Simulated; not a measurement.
# ZrC (quintet): wB97M-V, B2PLYP over vertical spin and charge gaps, def2-QZVPP

Aim: run ZrC (quintet) with these functionals over vertical spin and charge gaps, and hold them against the top wave-function level at the same points.

The runs use an electronic-structure code, Gaussian basis; def2-QZVPP, all electrons in the functionals, frozen cores in the correlation of double hybrids and RPA.

The runs, in order: wB97M-V, B2PLYP, at charge 0, quintet; charge 0, triplet; charge 0, septet; charge 1, quartet; charge 1, sextet.

## Step 1: What is computed

The geometry is a PBE0/def2-TZVP stationary point (not a proven minimum). No spin-orbit coupling is included. Elements past krypton take def2 core potentials.

2 atoms, charge 0, spin multiplicity 5.

Atoms are counted from 1 here; the program's logs count them from 0.

Bond lengths: Zr1–C2 1.930 Å.

No dispersion term is added; wB97M-V holds VV10 nonlocal correlation.

The geometry shown and the zero of energy belong to the point charge 0, quintet. The yardstick, UCCSD(T), and other wave-function levels (R restricted, U unrestricted, valence and pair active spaces) come from earlier runs.

## Step 2: wB97M-V, charge 0, quintet

File in.yaml:

```yaml
crystal:
  periodic: [false, false, false]
  atoms:
    - {symbol: Zr, position_ang: [0.000000, 0.000000, 0.000000]}
    - {symbol: C, position_ang: [0.000000, 0.000000, 1.929800]}
basis:
  gaussian: {orbitals: "def2-QZVPP.json"}
magnetization: {spin_polarized: true, initial_magnetization: 4}
hamiltonian: {xc: {name: wB97M-V}}
output: {orbitals: {seedname: orbitals}}
```

Launch:

```sh
$ dft run in.yaml --threads 2 --pin off --events-out ev --progress --plain --max-ram 24576MiB --backend cuda --devices 0, --max-vram 18GiB
```

The program printed:

```text
Functional definition: wB97M-V
  name "wB97M-V"
  cite "Mardirossian & Head-Gordon, J. Chem. Phys. 144, 214110 (2016) doi:10.1063/1.4952647"
  cite "Becke, J. Chem. Phys. 107, 8554 (1997) doi:10.1063/1.475007"
  cite "Vydrov & Van Voorhis, J. Chem. Phys. 133, 244103 (2010) doi:10.1063/1.3521275"
  # Of w^i u^j: cxij and so on, Table III.
  parameter omega = 0.3/bohr
  parameter cx = 0.15
  parameter cx01 = 1.007
  parameter cx10 = 0.259
  parameter css00 = 0.443
  parameter css04 = -1.437
  parameter css10 = -4.535
  parameter css20 = -3.390
  parameter css43 = 4.278
  parameter cos00 = 1.000
  parameter cos10 = 1.358
  parameter cos20 = 2.924
  parameter cos21 = -8.812
  parameter cos60 = -1.390
  parameter cos61 = 9.142
  parameter b = 6.0
  parameter c = 0.01
  gx(w, u) = 1 - cx + cx01*u + cx10*w
  gss(w, u) = css00 + css04*u^4 + css10*w + css20*w^2 + css43*w^4*u^3
  gos(w, u) = cos00 + cos10*w + (cos20 + cos21*u)*w^2 + (cos60 + cos61*u)*w^6
  exchange = spin_sum(e_x_unif_sr(omega)*gx(b97_w, b97_u_x)) + cx*exact_x_sr(omega) + exact_x_lr(omega)
  correlation = spin_sum(e_c_pw_mod_same_spin*gss(b97_w, b97_u_same))
      + integral(e_c_pw_mod_opposite_spin*gos(b97_w_opposite, b97_u_opposite)) + vv10(b, c)
557 factors; their error is unknown
148 factors; integrals over basis functions are off by at most 5.3e-5 eV
mean field evaluation 1: about -2303.3573 eV, gradient 2.7e1 eV
mean field evaluation 2: about -2299.0534 eV, gradient 3.9e1 eV
mean field evaluation 4: about -2307.3958 eV, gradient 1.3e0 eV
mean field evaluation 8: about -2307.4163 eV, gradient 1.3e-1 eV
mean field evaluation 16: about -2307.4240 eV, gradient 2.6e-3 eV
mean field evaluation 32: about -2307.4333 eV, gradient 1.4e-1 eV
mean field evaluation 64: about -2307.3417 eV, gradient 1.2e0 eV
mean field -2307.43359747 eV, -84.7966206723 hartree, gradient 5.2e-6 eV, S^2 6.007821; 6 other end points of the search recorded, 0 dependent functions left out
reference -2307.43363753 eV, -84.7966221447 hartree; 11, 7 occupied and 127, 131 virtual orbitals, 557 factors
Total energy: -2307.43363753 eV, -84.7966221447 hartree
```

Wall time 37 s (1 × H100 (card shared with other runs) with 2 threads of AMD EPYC 7R13, shared host); peak host memory 0.95 GiB.

From the report: ⟨S²⟩ of the determinant 6.008 (pure quintet: 6.00).

## Step 3: wB97M-V, charge 0, triplet

Changes to in.yaml since step 2:

```diff
@@ -7,3 +7,3 @@
   gaussian: {orbitals: "def2-QZVPP.json"}
-magnetization: {spin_polarized: true, initial_magnetization: 4}
+magnetization: {spin_polarized: true, initial_magnetization: 2}
 hamiltonian: {xc: {name: wB97M-V}}
```

Launched as before.

The program printed:

```text
Functional definition: wB97M-V
  name "wB97M-V"
  cite "Mardirossian & Head-Gordon, J. Chem. Phys. 144, 214110 (2016) doi:10.1063/1.4952647"
  cite "Becke, J. Chem. Phys. 107, 8554 (1997) doi:10.1063/1.475007"
  cite "Vydrov & Van Voorhis, J. Chem. Phys. 133, 244103 (2010) doi:10.1063/1.3521275"
  # Of w^i u^j: cxij and so on, Table III.
  parameter omega = 0.3/bohr
  parameter cx = 0.15
  parameter cx01 = 1.007
  parameter cx10 = 0.259
  parameter css00 = 0.443
  parameter css04 = -1.437
  parameter css10 = -4.535
  parameter css20 = -3.390
  parameter css43 = 4.278
  parameter cos00 = 1.000
  parameter cos10 = 1.358
  parameter cos20 = 2.924
  parameter cos21 = -8.812
  parameter cos60 = -1.390
  parameter cos61 = 9.142
  parameter b = 6.0
  parameter c = 0.01
  gx(w, u) = 1 - cx + cx01*u + cx10*w
  gss(w, u) = css00 + css04*u^4 + css10*w + css20*w^2 + css43*w^4*u^3
  gos(w, u) = cos00 + cos10*w + (cos20 + cos21*u)*w^2 + (cos60 + cos61*u)*w^6
  exchange = spin_sum(e_x_unif_sr(omega)*gx(b97_w, b97_u_x)) + cx*exact_x_sr(omega) + exact_x_lr(omega)
  correlation = spin_sum(e_c_pw_mod_same_spin*gss(b97_w, b97_u_same))
      + integral(e_c_pw_mod_opposite_spin*gos(b97_w_opposite, b97_u_opposite)) + vv10(b, c)
557 factors; their error is unknown
148 factors; integrals over basis functions are off by at most 5.3e-5 eV
mean field evaluation 1: about -2295.1906 eV, gradient 4.7e1 eV
mean field evaluation 2: about -2224.5676 eV, gradient 1.1e2 eV
mean field evaluation 4: about -2307.8770 eV, gradient 3.9e0 eV
mean field evaluation 8: about -2307.9753 eV, gradient 2.4e-1 eV
mean field evaluation 16: about -2307.9854 eV, gradient 1.1e-2 eV
mean field evaluation 32: about -2307.9854 eV, gradient 2.3e-5 eV
mean field -2307.98541633 eV, -84.8168996416 hartree, gradient 1.4e-5 eV, S^2 2.023190; 4 other end points of the search recorded, 0 dependent functions left out
reference -2307.98545851 eV, -84.8169011916 hartree; 10, 8 occupied and 128, 130 virtual orbitals, 557 factors
Total energy: -2307.98545851 eV, -84.8169011916 hartree
```

Run time: 15 s. Hardware: 1 × H100 (card shared with other runs) with 2 threads of AMD EPYC 7R13, shared host; peak host memory 0.94 GiB.

From the report: ⟨S²⟩ of the determinant 2.023 (pure triplet: 2.00).

From charge 0, quintet: -12.7 kcal/mol.

## Step 4: wB97M-V, charge 0, septet

Changes to in.yaml since step 3:

```diff
@@ -7,3 +7,3 @@
   gaussian: {orbitals: "def2-QZVPP.json"}
-magnetization: {spin_polarized: true, initial_magnetization: 2}
+magnetization: {spin_polarized: true, initial_magnetization: 6}
 hamiltonian: {xc: {name: wB97M-V}}
```

The command is unchanged.

The program printed:

```text
Functional definition: wB97M-V
  name "wB97M-V"
  cite "Mardirossian & Head-Gordon, J. Chem. Phys. 144, 214110 (2016) doi:10.1063/1.4952647"
  cite "Becke, J. Chem. Phys. 107, 8554 (1997) doi:10.1063/1.475007"
  cite "Vydrov & Van Voorhis, J. Chem. Phys. 133, 244103 (2010) doi:10.1063/1.3521275"
  # Of w^i u^j: cxij and so on, Table III.
  parameter omega = 0.3/bohr
  parameter cx = 0.15
  parameter cx01 = 1.007
  parameter cx10 = 0.259
  parameter css00 = 0.443
  parameter css04 = -1.437
  parameter css10 = -4.535
  parameter css20 = -3.390
  parameter css43 = 4.278
  parameter cos00 = 1.000
  parameter cos10 = 1.358
  parameter cos20 = 2.924
  parameter cos21 = -8.812
  parameter cos60 = -1.390
  parameter cos61 = 9.142
  parameter b = 6.0
  parameter c = 0.01
  gx(w, u) = 1 - cx + cx01*u + cx10*w
  gss(w, u) = css00 + css04*u^4 + css10*w + css20*w^2 + css43*w^4*u^3
  gos(w, u) = cos00 + cos10*w + (cos20 + cos21*u)*w^2 + (cos60 + cos61*u)*w^6
  exchange = spin_sum(e_x_unif_sr(omega)*gx(b97_w, b97_u_x)) + cx*exact_x_sr(omega) + exact_x_lr(omega)
  correlation = spin_sum(e_c_pw_mod_same_spin*gss(b97_w, b97_u_same))
      + integral(e_c_pw_mod_opposite_spin*gos(b97_w_opposite, b97_u_opposite)) + vv10(b, c)
557 factors; their error is unknown
148 factors; integrals over basis functions are off by at most 5.3e-5 eV
mean field evaluation 1: about -2304.9512 eV, gradient 1.6e1 eV
mean field evaluation 2: about -2305.7790 eV, gradient 8.7e0 eV
mean field evaluation 4: about -2306.1070 eV, gradient 5.1e-1 eV
mean field evaluation 8: about -2306.1187 eV, gradient 9.5e-2 eV
mean field evaluation 16: about -2306.1190 eV, gradient 2.3e-4 eV
mean field evaluation 32: about -2306.1086 eV, gradient 2.3e-1 eV
mean field -2306.11896755 eV, -84.7483089140 hartree, gradient 8.2e-6 eV, S^2 12.002643; 2 other end points of the search recorded, 0 dependent functions left out
reference -2306.11900558 eV, -84.7483103113 hartree; 12, 6 occupied and 126, 132 virtual orbitals, 557 factors
Total energy: -2306.11900558 eV, -84.7483103113 hartree
```

Run time: 14 s. Hardware: 1 × H100 (card shared with other runs) with 2 threads of AMD EPYC 7R13, shared host; peak host memory 0.95 GiB.

From the report: ⟨S²⟩ of the determinant 12.003 (pure septet: 12.00).

From charge 0, quintet: +30.3 kcal/mol.

## Step 5: wB97M-V, charge 1, quartet

Changes to in.yaml since step 4:

```diff
@@ -7,3 +7,4 @@
   gaussian: {orbitals: "def2-QZVPP.json"}
-magnetization: {spin_polarized: true, initial_magnetization: 6}
+total_charge: 1
+magnetization: {spin_polarized: true, initial_magnetization: 3}
 hamiltonian: {xc: {name: wB97M-V}}
```

Launched as before.

The program printed:

```text
Functional definition: wB97M-V
  name "wB97M-V"
  cite "Mardirossian & Head-Gordon, J. Chem. Phys. 144, 214110 (2016) doi:10.1063/1.4952647"
  cite "Becke, J. Chem. Phys. 107, 8554 (1997) doi:10.1063/1.475007"
  cite "Vydrov & Van Voorhis, J. Chem. Phys. 133, 244103 (2010) doi:10.1063/1.3521275"
  # Of w^i u^j: cxij and so on, Table III.
  parameter omega = 0.3/bohr
  parameter cx = 0.15
  parameter cx01 = 1.007
  parameter cx10 = 0.259
  parameter css00 = 0.443
  parameter css04 = -1.437
  parameter css10 = -4.535
  parameter css20 = -3.390
  parameter css43 = 4.278
  parameter cos00 = 1.000
  parameter cos10 = 1.358
  parameter cos20 = 2.924
  parameter cos21 = -8.812
  parameter cos60 = -1.390
  parameter cos61 = 9.142
  parameter b = 6.0
  parameter c = 0.01
  gx(w, u) = 1 - cx + cx01*u + cx10*w
  gss(w, u) = css00 + css04*u^4 + css10*w + css20*w^2 + css43*w^4*u^3
  gos(w, u) = cos00 + cos10*w + (cos20 + cos21*u)*w^2 + (cos60 + cos61*u)*w^6
  exchange = spin_sum(e_x_unif_sr(omega)*gx(b97_w, b97_u_x)) + cx*exact_x_sr(omega) + exact_x_lr(omega)
  correlation = spin_sum(e_c_pw_mod_same_spin*gss(b97_w, b97_u_same))
      + integral(e_c_pw_mod_opposite_spin*gos(b97_w_opposite, b97_u_opposite)) + vv10(b, c)
557 factors; their error is unknown
148 factors; integrals over basis functions are off by at most 5.3e-5 eV
mean field evaluation 1: about -2286.6206 eV, gradient 4.9e1 eV
mean field evaluation 2: about -2233.3678 eV, gradient 1.0e2 eV
mean field evaluation 4: about -2300.5222 eV, gradient 3.3e0 eV
mean field evaluation 8: about -2300.6506 eV, gradient 7.4e-1 eV
mean field evaluation 16: about -2301.0270 eV, gradient 2.4e-2 eV
mean field evaluation 32: about -2300.9678 eV, gradient 1.7e0 eV
mean field -2301.02704008 eV, -84.5611840309 hartree, gradient 1.4e-5 eV, S^2 3.779358; 4 other end points of the search recorded, 0 dependent functions left out
reference -2301.02708545 eV, -84.5611856981 hartree; 10, 7 occupied and 128, 131 virtual orbitals, 557 factors
Total energy: -2301.02708545 eV, -84.5611856981 hartree
```

Run time: 7 s. Hardware: 1 × H100 (card shared with other runs) with 2 threads of AMD EPYC 7R13, shared host; peak host memory 0.94 GiB.

From the report: ⟨S²⟩ of the determinant 3.779 (pure quartet: 3.75).

From charge 0, quintet: +147.7 kcal/mol.

## Step 6: wB97M-V, charge 1, sextet

Changes to in.yaml since step 5:

```diff
@@ -8,3 +8,3 @@
 total_charge: 1
-magnetization: {spin_polarized: true, initial_magnetization: 3}
+magnetization: {spin_polarized: true, initial_magnetization: 5}
 hamiltonian: {xc: {name: wB97M-V}}
```

Same command.

The program printed:

```text
Functional definition: wB97M-V
  name "wB97M-V"
  cite "Mardirossian & Head-Gordon, J. Chem. Phys. 144, 214110 (2016) doi:10.1063/1.4952647"
  cite "Becke, J. Chem. Phys. 107, 8554 (1997) doi:10.1063/1.475007"
  cite "Vydrov & Van Voorhis, J. Chem. Phys. 133, 244103 (2010) doi:10.1063/1.3521275"
  # Of w^i u^j: cxij and so on, Table III.
  parameter omega = 0.3/bohr
  parameter cx = 0.15
  parameter cx01 = 1.007
  parameter cx10 = 0.259
  parameter css00 = 0.443
  parameter css04 = -1.437
  parameter css10 = -4.535
  parameter css20 = -3.390
  parameter css43 = 4.278
  parameter cos00 = 1.000
  parameter cos10 = 1.358
  parameter cos20 = 2.924
  parameter cos21 = -8.812
  parameter cos60 = -1.390
  parameter cos61 = 9.142
  parameter b = 6.0
  parameter c = 0.01
  gx(w, u) = 1 - cx + cx01*u + cx10*w
  gss(w, u) = css00 + css04*u^4 + css10*w + css20*w^2 + css43*w^4*u^3
  gos(w, u) = cos00 + cos10*w + (cos20 + cos21*u)*w^2 + (cos60 + cos61*u)*w^6
  exchange = spin_sum(e_x_unif_sr(omega)*gx(b97_w, b97_u_x)) + cx*exact_x_sr(omega) + exact_x_lr(omega)
  correlation = spin_sum(e_c_pw_mod_same_spin*gss(b97_w, b97_u_same))
      + integral(e_c_pw_mod_opposite_spin*gos(b97_w_opposite, b97_u_opposite)) + vv10(b, c)
557 factors; their error is unknown
148 factors; integrals over basis functions are off by at most 5.3e-5 eV
mean field evaluation 1: about -2295.9117 eV, gradient 2.9e1 eV
mean field evaluation 2: about -2296.6077 eV, gradient 2.6e1 eV
mean field evaluation 4: about -2300.1148 eV, gradient 8.9e-1 eV
mean field evaluation 8: about -2300.1366 eV, gradient 8.1e-2 eV
mean field evaluation 16: about -2300.1429 eV, gradient 2.8e-4 eV
mean field evaluation 32: about -2300.1437 eV, gradient 1.8e-5 eV
mean field -2300.14371643 eV, -84.5287224854 hartree, gradient 6.9e-6 eV, S^2 8.751896; 6 other end points of the search recorded, 0 dependent functions left out
reference -2300.14376145 eV, -84.5287241399 hartree; 11, 6 occupied and 127, 132 virtual orbitals, 557 factors
Total energy: -2300.14376145 eV, -84.5287241399 hartree
```

It took 12 s on 1 × H100 (card shared with other runs) with 2 threads of AMD EPYC 7R13, shared host; peak host memory 0.94 GiB.

From the report: ⟨S²⟩ of the determinant 8.752 (pure sextet: 8.75).

From charge 0, quintet: +168.1 kcal/mol.

[end of part 1 of 2]
